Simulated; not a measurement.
**LaAg: LDA, GGA and meta-GGA on one cell**

How much do pressure and electronic structure of LaAg hang on the functional? The cell is held and solved under LDA, r²SCAN, PBE. Some runs scale the volume too.

Program: an electronic-structure code. Level of theory: DFT, scalar-relativistic, functionals as named in each step. These are calculated values, not measurements.

## 1. The system as given

It takes space group P4/mmm (No. 123, tetragonal). Conventional cell: a = 3.808 Å, b = 3.808 Å, c = 3.818 Å, α = 90.00°, β = 90.00°, γ = 90.00°. La (site symmetry 4/mmm) has 8 Ag at 3.30 Å as nearest neighbours. Ag (site symmetry 4/mmm) is surrounded by 8 La at 3.30 Å.

Coordinates:

```
La Ag
1.0
     3.80799    0.00000    0.00000
     0.00000    3.80799    0.00000
     0.00000    0.00000    3.81828
La Ag
1 1
Cartesian
  1.9040 1.9040 1.9091
  0.0000 0.0000 0.0000
```

Atoms are numbered in the order of the input: La1, Ag2.

## 2. LDA, LAPW

input.yaml reads:

```yaml
crystal:
  lattice:
    - [3.80798897, 0.0, 0.0]
    - [0.0, 3.80798897, 0.0]
    - [0.0, 0.0, 3.81828074]
  atoms:
    - { symbol: La, position: [0.5, 0.5, 0.5] }
    - { symbol: Ag, position: [0.0, 0.0, 0.0] }
kpoints:
  mp_grid: { grid: [10, 10, 10] }
  band_path:
    path:
      - [0.0, 0.0, 0.0]
      - [0.0, 0.5, 0.0]
      - [0.5, 0.5, 0.0]
      - [0.0, 0.0, 0.0]
      - [0.0, 0.0, 0.5]
      - [0.0, 0.5, 0.5]
      - [0.5, 0.5, 0.5]
      - [0.0, 0.0, 0.5]
      - [0.0, 0.5, 0.0]
    npoints: 5
scf:
  occupations: { method: fermi_dirac, width: 0.05 }
hamiltonian:
  xc: lda
  pseudopotentials: { kind: all_electron, lapw: { basis_error: 0.001 } }
output:
  forces: true
  stress: true
  eigenvalues: true
```

Log, cut to the lines that bear on the results:

```text
LAPW: plane waves up to 6.526 Å⁻¹, error target 1.0e-3 eV per atom; small_component_spin mean_spin; Ag in spheres of 1.707 Å, 19 of its electrons in bands, Dirac shells []; La in spheres of 1.594 Å, 29 of its electrons in bands, Dirac shells []
[...]
Pseudopotentials: kind: all_electron
Pseudopotential: La, LAPW, valence charge 29, Koelling and Harmon's equation, gaussian nucleus
Pseudopotential: Ag, LAPW, valence charge 19, Koelling and Harmon's equation, gaussian nucleus
Functional definition: SPW92
[...]
Crystal: 2 atoms, lattice volume = 55.368 Å³
Basis set: ecut = 162.2445987458541 eV, 251 PW (Γ), exchange–correlation at level 2
Bands: 29, of which v1, the nominal top of the filled ones, is band 24 counted from 1 (23 counted from 0)
Symmetry: 16 space group operations
Space group: P4/mmm (ITA 123), of the structure as read, at distance tolerance 3.8e-5 Å
k-points: 126 of 1000
[...]
SCF iter   1: F=—  HF=-375459.606807 eV  |F-HF|=—  |Δ(HF+E_count)|=         —  Δρ=1.43e-2  dr2=1.74e-1  ethr=3.62e-4  ⟨swp⟩=2.7  Hψ=23823  notcnv=0
[...]
the basis was enlarged: its passes take 96.0 KiB over the memory plan, 1 of 1 planned eigensolver slots
[...]
SCF iter  10: F=-375458.849742 eV  HF=-375458.849742 eV  |F-HF|=9.31e-8  |Δ(HF+E_count)|=   3.57e-6  Δρ=9.55e-6  dr2=8.81e-8  ethr=6.32e-9  ⟨swp⟩=3.0  Hψ=12287  notcnv=0
[...]
NSCF: frozen V_eff on 41 k-points
SCF converged after 10 iterations
Free energy (F): -375458.849742 eV
[...]
E sigma→0 (E₀):  -375458.839796 eV
Entropy (-TS):   -0.019890 eV (-9.945 meV/atom)
Fermi energy:    15.013731 eV
[...]
--- Forces (eV/Å), atoms counted from 1 ---
  atom   1  La     0.00000000    -0.00000000    -0.00000000
  atom   2  Ag     0.00000000     0.00000000     0.00000000
[...]
--- Stress (GPa, compression-positive) ---
       -4.447689      -0.000000       0.000000
       -0.000000      -4.447689      -0.000000
        0.000000      -0.000000      -4.481753
  P = ⅓ Tr σ = -4.4590 GPa (-44.590 kbar)
--- Band table (eV; the first three rows and the last of 126) ---
[...]
```

Wall time 37 s (1 thread, shared host).

Read from it: pressure -4.46 GPa; no gap.

## 3. LDA, PAW

Changes to input.yaml since step 2:

```diff
@@ -26,3 +26,3 @@
   xc: lda
-  pseudopotentials: { kind: all_electron, lapw: { basis_error: 0.001 } }
+  pseudopotentials: { kind: paw }
 output:
@@ -31 +31,2 @@
   eigenvalues: true
+  efg: { contact_densities: true }
```

Log, cut to the lines that bear on the results:

```text
Ag, La: output.efg is read without spin–orbit coupling, which moves field gradients at and beside such atoms by some per cent and up to a factor of two; PAW files take it under magnetization.noncollinear and magnetization.spin_orbit
[...]
Pseudopotentials: kind: paw
Pseudopotential: La, paw, valence charge 11, recommended cutoff 420 eV (normal)
Pseudopotential: Ag, paw, valence charge 19, recommended cutoff 420 eV (normal)
[... 1 set-up line as earlier in the session ...]
[...]
Crystal: 2 atoms, lattice volume = 55.368 Å³
Basis set: ecut = 420 eV, 1045 PW (Γ)
Bands: 19, of which v1, the nominal top of the filled ones, is band 15 counted from 1 (14 counted from 0)
[... 2 set-up lines as earlier in the session ...]
k-points: 126 of 1000
[...]
  atom   1  La     0.00000000    -0.00000000    -0.00000000
  atom   2  Ag     0.00000000    -0.00000000    -0.00000000
[...]
--- Stress (GPa, compression-positive) ---
       -4.459009       0.000000       0.000000
        0.000000      -4.459009      -0.000000
        0.000000      -0.000000      -4.493081
  P = ⅓ Tr σ = -4.4704 GPa (-44.704 kbar)
--- PAW observables at the nuclei: V_zz in 10²¹ V/m², potentials from the cell's mean, atoms counted from 1 ---
  atom   1  La V_zz =    -0.182713   η = 0.0000   by run symmetry: allowed
            electrostatic potential = -9877.342629 V   contact ρ = 2238473.200957 e/Å³
  atom   2  Ag V_zz =    -0.006772   η = 0.0000   by run symmetry: allowed
            electrostatic potential = -7479.105164 V   contact ρ = 944605.462033 e/Å³
--- Band table (eV; the first three rows and the last of 126) ---
  k-point 0: bands = ["-79.5724", "-43.0954", "-43.0948", "-43.0948", "-20.5856", "-3.9118", "-3.9044", "-3.9044", "7.3318", "7.3857", "7.3864", "7.9877", "7.9877", "7.9921", "12.7281", "12.7375", "13.9498", "13.9552", "13.9552"]
[...]
```

Run time: 12 s. Hardware: 1 thread, shared host.

Read from it: pressure -4.47 GPa; no gap; Vzz La1 -0.18 (η = 0.00), Ag2 -0.01 (η = 0.00) (10²¹ V/m²).

## 4. r²SCAN, LAPW

Changes to input.yaml since step 3:

```diff
@@ -25,4 +25,4 @@
 hamiltonian:
-  xc: lda
-  pseudopotentials: { kind: paw }
+  xc: r2scan
+  pseudopotentials: { kind: all_electron, lapw: { basis_error: 0.001 } }
 output:
@@ -31,2 +31 @@
   eigenvalues: true
-  efg: { contact_densities: true }
```

Log, cut to the lines that bear on the results:

```text
LAPW: plane waves up to 6.541 Å⁻¹, error target 1.0e-3 eV per atom; small_component_spin mean_spin; Ag in spheres of 1.703 Å, 19 of its electrons in bands, Dirac shells []; La in spheres of 1.598 Å, 29 of its electrons in bands, Dirac shells []
[...]
[... 3 set-up lines as earlier in the session ...]
Functional definition: r2SCAN
[...]
Crystal: 2 atoms, lattice volume = 55.368 Å³
Basis set: ecut = 163.01851408382888 eV, 251 PW (Γ), exchange–correlation at level 3
Bands: 29, of which v1, the nominal top of the filled ones, is band 24 counted from 1 (23 counted from 0)
[... 2 set-up lines as earlier in the session ...]
k-points: 126 of 1000
[...]
the basis was enlarged: its passes take 1.8 MiB over the memory plan, 1 of 1 planned eigensolver slots
[...]
SCF iter  11: F=-375814.443728 eV  HF=-375814.443728 eV  |F-HF|=3.78e-9  |Δ(HF+E_count)|=   7.17e-8  Δρ=2.96e-6  dr2=5.39e-9  dr2_τ=6.18e-10  ethr=1.82e-10  ⟨swp⟩=3.0  Hψ=12296  notcnv=0
[...]
NSCF: frozen V_eff on 41 k-points
SCF converged after 11 iterations
Free energy (F): -375814.443728 eV
[...]
E sigma→0 (E₀):  -375814.435760 eV
Entropy (-TS):   -0.015936 eV (-7.968 meV/atom)
Fermi energy:    15.422816 eV
[...]
--- Forces (eV/Å), atoms counted from 1 ---
  atom   1  La     0.00000000    -0.00000000    -0.00000000
  atom   2  Ag    -0.00000000     0.00000000     0.00000000
[...]
--- Stress (GPa, compression-positive) ---
        0.231356      -0.000000       0.000000
       -0.000000       0.231356      -0.000000
        0.000000      -0.000000       0.197970
  P = ⅓ Tr σ = 0.2202 GPa (2.202 kbar)
--- Band table (eV; the first three rows and the last of 126) ---
[...]
```

Wall time 41 s (1 thread, shared host).

Result: pressure 0.22 GPa; no gap.

## 5. r²SCAN, PAW

Changes to input.yaml since step 4:

```diff
@@ -26,3 +26,3 @@
   xc: r2scan
-  pseudopotentials: { kind: all_electron, lapw: { basis_error: 0.001 } }
+  pseudopotentials: { kind: paw }
 output:
@@ -31 +31,2 @@
   eigenvalues: true
+  efg: { contact_densities: true }
```

Log, cut to the lines that bear on the results:

```text
Ag, La: output.efg is read without spin–orbit coupling, which moves field gradients at and beside such atoms by some per cent and up to a factor of two; PAW files take it under magnetization.noncollinear and magnetization.spin_orbit
[...]
[... 1 set-up line as earlier in the session ...]
Pseudopotential: La, paw, valence charge 11, recommended cutoff 500 eV (meta_gga)
Pseudopotential: Ag, paw, valence charge 19, recommended cutoff 500 eV (meta_gga)
[... 1 set-up line as earlier in the session ...]
[...]
Crystal: 2 atoms, lattice volume = 55.368 Å³
Basis set: ecut = 500 eV, 1365 PW (Γ), exchange–correlation on 120×120×120 points (64 copies of the dense FFT grid, shifted against one another)
Bands: 19, of which v1, the nominal top of the filled ones, is band 15 counted from 1 (14 counted from 0)
[... 2 set-up lines as earlier in the session ...]
[...]
  atom   1  La     0.00000000    -0.00000000    -0.00000000
  atom   2  Ag    -0.00000000     0.00000000     0.00000000
[...]
--- Stress (GPa, compression-positive) ---
        0.212156       0.000000       0.000000
        0.000000       0.212156      -0.000000
        0.000000      -0.000000       0.178731
  P = ⅓ Tr σ = 0.2010 GPa (2.010 kbar)
--- PAW observables at the nuclei: V_zz in 10²¹ V/m², potentials from the cell's mean, atoms counted from 1 ---
  atom   1  La V_zz =    -0.227631   η = 0.0000   by run symmetry: allowed
            electrostatic potential = -9876.073192 V   contact ρ = 2245831.185745 e/Å³
  atom   2  Ag V_zz =    -0.026867   η = 0.0000   by run symmetry: allowed
            electrostatic potential = -7479.252601 V   contact ρ = 947838.731309 e/Å³
--- Band table (eV; the first three rows and the last of 126) ---
  k-point 0: bands = ["-82.0506", "-44.6319", "-44.6315", "-44.6315", "-21.4376", "-4.4090", "-4.4024", "-4.4024", "7.4335", "7.4340", "7.5353", "8.0691", "8.0691", "8.0735", "13.2358", "13.2458", "14.7047", "14.7105", "14.7105"]
[...]
```

Wall time 27 s (1 thread, shared host).

Result: pressure 0.20 GPa; no gap; Vzz La1 -0.23 (η = 0.00), Ag2 -0.03 (η = 0.00) (10²¹ V/m²).

## 6. r²SCAN, LAPW, volume × 0.96

input.yaml reads:

```yaml
crystal:
  lattice:
    - [3.7565233507, 0.0, 0.0]
    - [0.0, 3.7565233507, 0.0]
    - [0.0, 0.0, 3.7666760257]
  atoms:
    - { symbol: La, position: [0.5, 0.5, 0.5] }
    - { symbol: Ag, position: [0.0, 0.0, 0.0] }
kpoints:
  mp_grid: { grid: [10, 10, 10] }
scf:
  occupations: { method: fermi_dirac, width: 0.05 }
hamiltonian:
  xc: r2scan
  pseudopotentials: { kind: all_electron, lapw: { basis_error: 0.001 } }
output:
  forces: true
  stress: true
  eigenvalues: true
```

Log, cut to the lines that bear on the results:

```text
LAPW: plane waves up to 6.638 Å⁻¹, error target 1.0e-3 eV per atom; small_component_spin mean_spin; Ag in spheres of 1.682 Å, 19 of its electrons in bands, Dirac shells []; La in spheres of 1.574 Å, 29 of its electrons in bands, Dirac shells []
[...]
[... 4 set-up lines as earlier in the session ...]
[...]
Crystal: 2 atoms, lattice volume = 53.153 Å³
Basis set: ecut = 167.9017351494971 eV, 251 PW (Γ), exchange–correlation at level 3
Bands: 29, of which v1, the nominal top of the filled ones, is band 24 counted from 1 (23 counted from 0)
[... 2 set-up lines as earlier in the session ...]
k-points: 126 of 1000
[...]
the basis was enlarged: its passes take 1.8 MiB over the memory plan, 1 of 1 planned eigensolver slots
[...]
SCF iter  11: F=-375814.424266 eV  HF=-375814.424266 eV  |F-HF|=3.26e-9  |Δ(HF+E_count)|=   6.69e-9  Δρ=1.80e-6  dr2=1.21e-9  dr2_τ=1.04e-9  ethr=8.99e-11  ⟨swp⟩=3.0  Hψ=12570  notcnv=0
[...]
SCF converged after 11 iterations
Free energy (F): -375814.424266 eV
[...]
E sigma→0 (E₀):  -375814.416052 eV
Entropy (-TS):   -0.016428 eV (-8.214 meV/atom)
Fermi energy:    16.183862 eV
[...]
--- Forces (eV/Å), atoms counted from 1 ---
  atom   1  La     0.00000000    -0.00000000     0.00000000
  atom   2  Ag    -0.00000000    -0.00000000     0.00000000
[...]
--- Stress (GPa, compression-positive) ---
        2.681699       0.000000       0.000000
        0.000000       2.681699       0.000000
        0.000000       0.000000       2.675390
  P = ⅓ Tr σ = 2.6796 GPa (26.796 kbar)
--- Band table (eV; the first three rows and the last of 126) ---
[...]
```

Run time: 39 s. Hardware: 1 thread, shared host.

Result: pressure 2.68 GPa; no gap.

## 7. r²SCAN, PAW, volume × 0.96

Changes to input.yaml since step 6:

```diff
@@ -14,3 +14,3 @@
   xc: r2scan
-  pseudopotentials: { kind: all_electron, lapw: { basis_error: 0.001 } }
+  pseudopotentials: { kind: paw }
 output:
@@ -19 +19,2 @@
   eigenvalues: true
+  efg: { contact_densities: true }
```

Log, cut to the lines that bear on the results:

```text
Ag, La: output.efg is read without spin–orbit coupling, which moves field gradients at and beside such atoms by some per cent and up to a factor of two; PAW files take it under magnetization.noncollinear and magnetization.spin_orbit
[...]
[... 4 set-up lines as earlier in the session ...]
[...]
Crystal: 2 atoms, lattice volume = 53.153 Å³
Basis set: ecut = 500 eV, 1357 PW (Γ), exchange–correlation on 120×120×120 points (64 copies of the dense FFT grid, shifted against one another)
Bands: 19, of which v1, the nominal top of the filled ones, is band 15 counted from 1 (14 counted from 0)
[... 2 set-up lines as earlier in the session ...]
[...]
  atom   1  La     0.00000000     0.00000000     0.00000000
  atom   2  Ag    -0.00000000     0.00000000     0.00000000
[...]
--- Stress (GPa, compression-positive) ---
        2.662209       0.000000       0.000000
        0.000000       2.662209       0.000000
        0.000000       0.000000       2.655754
  P = ⅓ Tr σ = 2.6601 GPa (26.601 kbar)
--- PAW observables at the nuclei: V_zz in 10²¹ V/m², potentials from the cell's mean, atoms counted from 1 ---
  atom   1  La V_zz =    -0.267078   η = 0.0000   by run symmetry: allowed
            electrostatic potential = -9876.988972 V   contact ρ = 2245832.758201 e/Å³
  atom   2  Ag V_zz =    -0.033711   η = 0.0000   by run symmetry: allowed
            electrostatic potential = -7479.912844 V   contact ρ = 947842.968411 e/Å³
--- Band table (eV; the first three rows and the last of 126) ---
  k-point 0: bands = ["-81.5110", "-44.0917", "-44.0913", "-44.0913", "-20.6990", "-3.6512", "-3.6437", "-3.6437", "7.9059", "7.9064", "8.0852", "8.6023", "8.6023", "8.6069", "13.8892", "13.8997", "15.4610", "15.4672", "15.4672"]
[...]
```

Wall time 22 s (1 thread, shared host).

In short: pressure 2.66 GPa; no gap; Vzz La1 -0.27 (η = 0.00), Ag2 -0.03 (η = 0.00) (10²¹ V/m²).

## 8. PBE, LAPW

input.yaml reads:

```yaml
crystal:
  lattice:
    - [3.80798897, 0.0, 0.0]
    - [0.0, 3.80798897, 0.0]
    - [0.0, 0.0, 3.81828074]
  atoms:
    - { symbol: La, position: [0.5, 0.5, 0.5] }
    - { symbol: Ag, position: [0.0, 0.0, 0.0] }
kpoints:
  mp_grid: { grid: [10, 10, 10] }
  band_path:
    path:
      - [0.0, 0.0, 0.0]
      - [0.0, 0.5, 0.0]
      - [0.5, 0.5, 0.0]
      - [0.0, 0.0, 0.0]
      - [0.0, 0.0, 0.5]
      - [0.0, 0.5, 0.5]
      - [0.5, 0.5, 0.5]
      - [0.0, 0.0, 0.5]
      - [0.0, 0.5, 0.0]
    npoints: 5
scf:
  occupations: { method: fermi_dirac, width: 0.05 }
hamiltonian:
  xc: pbe
  pseudopotentials: { kind: all_electron, lapw: { basis_error: 0.001 } }
output:
  forces: true
  stress: true
  eigenvalues: true
```

Log, cut to the lines that bear on the results:

```text
LAPW: plane waves up to 6.541 Å⁻¹, error target 1.0e-3 eV per atom; small_component_spin mean_spin; Ag in spheres of 1.703 Å, 19 of its electrons in bands, Dirac shells []; La in spheres of 1.598 Å, 29 of its electrons in bands, Dirac shells []
[...]
[... 3 set-up lines as earlier in the session ...]
Functional definition: PBE
[...]
Crystal: 2 atoms, lattice volume = 55.368 Å³
Basis set: ecut = 163.01851408382888 eV, 251 PW (Γ), exchange–correlation at level 2
Bands: 29, of which v1, the nominal top of the filled ones, is band 24 counted from 1 (23 counted from 0)
[... 2 set-up lines as earlier in the session ...]
k-points: 126 of 1000
[...]
the basis was enlarged: its passes take 101.0 KiB over the memory plan, 1 of 1 planned eigensolver slots
[...]
SCF iter  12: F=-375765.034365 eV  HF=-375765.034365 eV  |F-HF|=1.08e-8  |Δ(HF+E_count)|=   2.54e-8  Δρ=1.29e-6  dr2=2.19e-9  ethr=6.29e-11  ⟨swp⟩=2.3  Hψ=11961  notcnv=0
[...]
NSCF: frozen V_eff on 41 k-points
SCF converged after 12 iterations
Free energy (F): -375765.034365 eV
[...]
E sigma→0 (E₀):  -375765.024249 eV
Entropy (-TS):   -0.020232 eV (-10.116 meV/atom)
Fermi energy:    15.339822 eV
[...]
--- Forces (eV/Å), atoms counted from 1 ---
  atom   1  La    -0.00000000    -0.00000000    -0.00000000
  atom   2  Ag     0.00000000     0.00000000     0.00000000
[...]
--- Stress (GPa, compression-positive) ---
        0.866517      -0.000000       0.000000
       -0.000000       0.866517      -0.000000
        0.000000      -0.000000       0.843460
  P = ⅓ Tr σ = 0.8588 GPa (8.588 kbar)
--- Band table (eV; the first three rows and the last of 126) ---
[...]
```

Run time: 39 s. Hardware: 1 thread, shared host.

In short: pressure 0.86 GPa; no gap.

## 9. PBE, PAW

Changes to input.yaml since step 8:

```diff
@@ -26,3 +26,3 @@
   xc: pbe
-  pseudopotentials: { kind: all_electron, lapw: { basis_error: 0.001 } }
+  pseudopotentials: { kind: paw }
 output:
@@ -31 +31,2 @@
   eigenvalues: true
+  efg: { contact_densities: true }
```

Log, cut to the lines that bear on the results:

```text
Ag, La: output.efg is read without spin–orbit coupling, which moves field gradients at and beside such atoms by some per cent and up to a factor of two; PAW files take it under magnetization.noncollinear and magnetization.spin_orbit
[...]
[... 4 set-up lines as earlier in the session ...]
[...]
Crystal: 2 atoms, lattice volume = 55.368 Å³
Basis set: ecut = 420 eV, 1045 PW (Γ), exchange–correlation on 54×54×54 points (8 copies of the dense FFT grid, shifted against one another)
Bands: 19, of which v1, the nominal top of the filled ones, is band 15 counted from 1 (14 counted from 0)
[... 2 set-up lines as earlier in the session ...]
k-points: 126 of 1000
[...]
  atom   1  La     0.00000000    -0.00000000    -0.00000000
  atom   2  Ag     0.00000000    -0.00000000    -0.00000000
[...]
--- Stress (GPa, compression-positive) ---
        0.849514       0.000000       0.000000
        0.000000       0.849514      -0.000000
        0.000000      -0.000000       0.826350
  P = ⅓ Tr σ = 0.8418 GPa (8.418 kbar)
--- PAW observables at the nuclei: V_zz in 10²¹ V/m², potentials from the cell's mean, atoms counted from 1 ---
  atom   1  La V_zz =    -0.197040   η = 0.0000   by run symmetry: allowed
            electrostatic potential = -9877.025557 V   contact ρ = 2247107.963526 e/Å³
  atom   2  Ag V_zz =    -0.012495   η = 0.0000   by run symmetry: allowed
            electrostatic potential = -7479.265341 V   contact ρ = 948466.265865 e/Å³
--- Band table (eV; the first three rows and the last of 126) ---
  k-point 0: bands = ["-79.4412", "-42.8955", "-42.8950", "-42.8950", "-20.2655", "-3.6575", "-3.6502", "-3.6502", "7.6971", "7.6979", "7.7162", "8.3016", "8.3016", "8.3059", "13.0510", "13.0602", "14.3505", "14.3559", "14.3559"]
[...]
```

Wall time 12 s (1 thread, shared host).

In short: pressure 0.84 GPa; no gap; Vzz La1 -0.20 (η = 0.00), Ag2 -0.01 (η = 0.00) (10²¹ V/m²).

## 10. Comparison

| run | pressure (GPa) | Vzz La1 (10²¹ V/m²) | Vzz Ag2 (10²¹ V/m²) | SCF cycles, all passes |
| --- | --- | --- | --- | --- |
| LDA, LAPW | -4.46 | – | – | 10 |
| LDA, PAW | -4.47 | -0.18 | -0.01 | 6 |
| r²SCAN, LAPW | 0.22 | – | – | 11 |
| r²SCAN, PAW | 0.20 | -0.23 | -0.03 | 7 |
| r²SCAN, LAPW, volume × 0.96 | 2.68 | – | – | 11 |
| r²SCAN, PAW, volume × 0.96 | 2.66 | -0.27 | -0.03 | 7 |
| PBE, LAPW | 0.86 | – | – | 12 |
| PBE, PAW | 0.84 | -0.20 | -0.01 | 6 |

## 11. What came out

| quantity | value |
| --- | --- |
| pressure, LDA (LAPW) | -4.46 GPa |
| pressure, r²SCAN (LAPW) | 0.22 GPa |
| pressure, PBE (LAPW) | 0.86 GPa |
| pressure, r²SCAN, LAPW, volume × 0.96 | 2.68 GPa |

What this shows: LAPW pressures run LDA (-4.5 GPa) < r²SCAN (0.2 GPa) < PBE (0.9 GPa); a lower pressure means a smaller equilibrium volume. A straight line through the two r²SCAN volumes puts zero pressure near 27.78 Å³/atom. Over the pairs set side by side here (LDA, r²SCAN, r²SCAN, PBE), PAW stays within 0.02 GPa of LAPW. Spin-orbit coupling is left out, though the cell holds La; in elements this heavy it can shift bands and gaps by tenths of an eV.
